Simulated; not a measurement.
# LaAs: a relaxation

Wanted: a converged relaxation for LaAs, and a check of what comes out. The structure is shown as the input types it.

Program: an electronic-structure code. Level of theory: DFT, PBEsol, PAW with the program's default frozen-core files, scalar-relativistic; relaxation of cell and atoms. These are calculated values, not measurements.

### 1 The structure to begin with

Symmetry: Fm-3m, No. 225, cubic system. The conventional cell has a = 6.151 Å, b = 6.151 Å, c = 6.151 Å, α = 90.00°, β = 90.00°, γ = 90.00°. La (site symmetry m-3m) is surrounded by 6 As at 3.08 Å. As (site symmetry m-3m) is surrounded by 6 La at 3.08 Å.

Structure file:

```xyz
2
Lattice="0.0000 3.0755 3.0755 3.0755 0.0000 3.0755 3.0755 3.0755 0.0000" Properties=species:S:1:pos:R:3 pbc="T T T"
La    3.0755    3.0755    3.0755
As    0.0000    0.0000    0.0000
```

### 2 Input and run

Contents of input.yaml:

```yaml
crystal:
  lattice:
    - [0.0, 3.0755, 3.0755]
    - [3.0755, 0.0, 3.0755]
    - [3.0755, 3.0755, 0.0]
  atoms:
    - { symbol: La, position: [0.5, 0.5, 0.5] }
    - { symbol: As, position: [0.0, 0.0, 0.0] }
kpoints:
  mp_grid: { grid: [10, 10, 10] }
scf:
  occupations: { method: fermi_dirac, width: 0.08 }
  mixing: { algorithm: anderson, beta: 1.5, ndim: 1, preconditioner: none }
  max_iter: 50
hamiltonian:
  xc: pbesol
  pseudopotentials: { kind: paw }
relax:
  f_tol: 0.002
  max_steps: 80
  cell: {}
output:
  forces: true
  stress: true
```

On the command line:

```sh
$ dft run input.yaml --threads 1 --pin off --max-ram 3072MiB --backend cpu --events-out ev --progress --plain --runs-dir out
```

The log of the run:

```text
Error: invalid value for `scf.mixing.beta`: must be finite and in (0, 1]; got 1.5
```

Wall time 0.02 s (1 thread of Intel Xeon Platinum 8488C (Sapphire Rapids), shared host); peak memory 0.044 GiB.

### 3 Diagnosis

The run ended at the input check. The line that matters: «invalid value for `scf.mixing.beta`: must be finite and in (0, 1]; got 1.5»

A value lies outside the range that the key allows.

What to do: set an allowed value.

### 4 What came out

| quantity | value |
| --- | --- |
| ending | refused |
| cause | value out of range |

What this shows: The run has to be repeated with the fault mended.
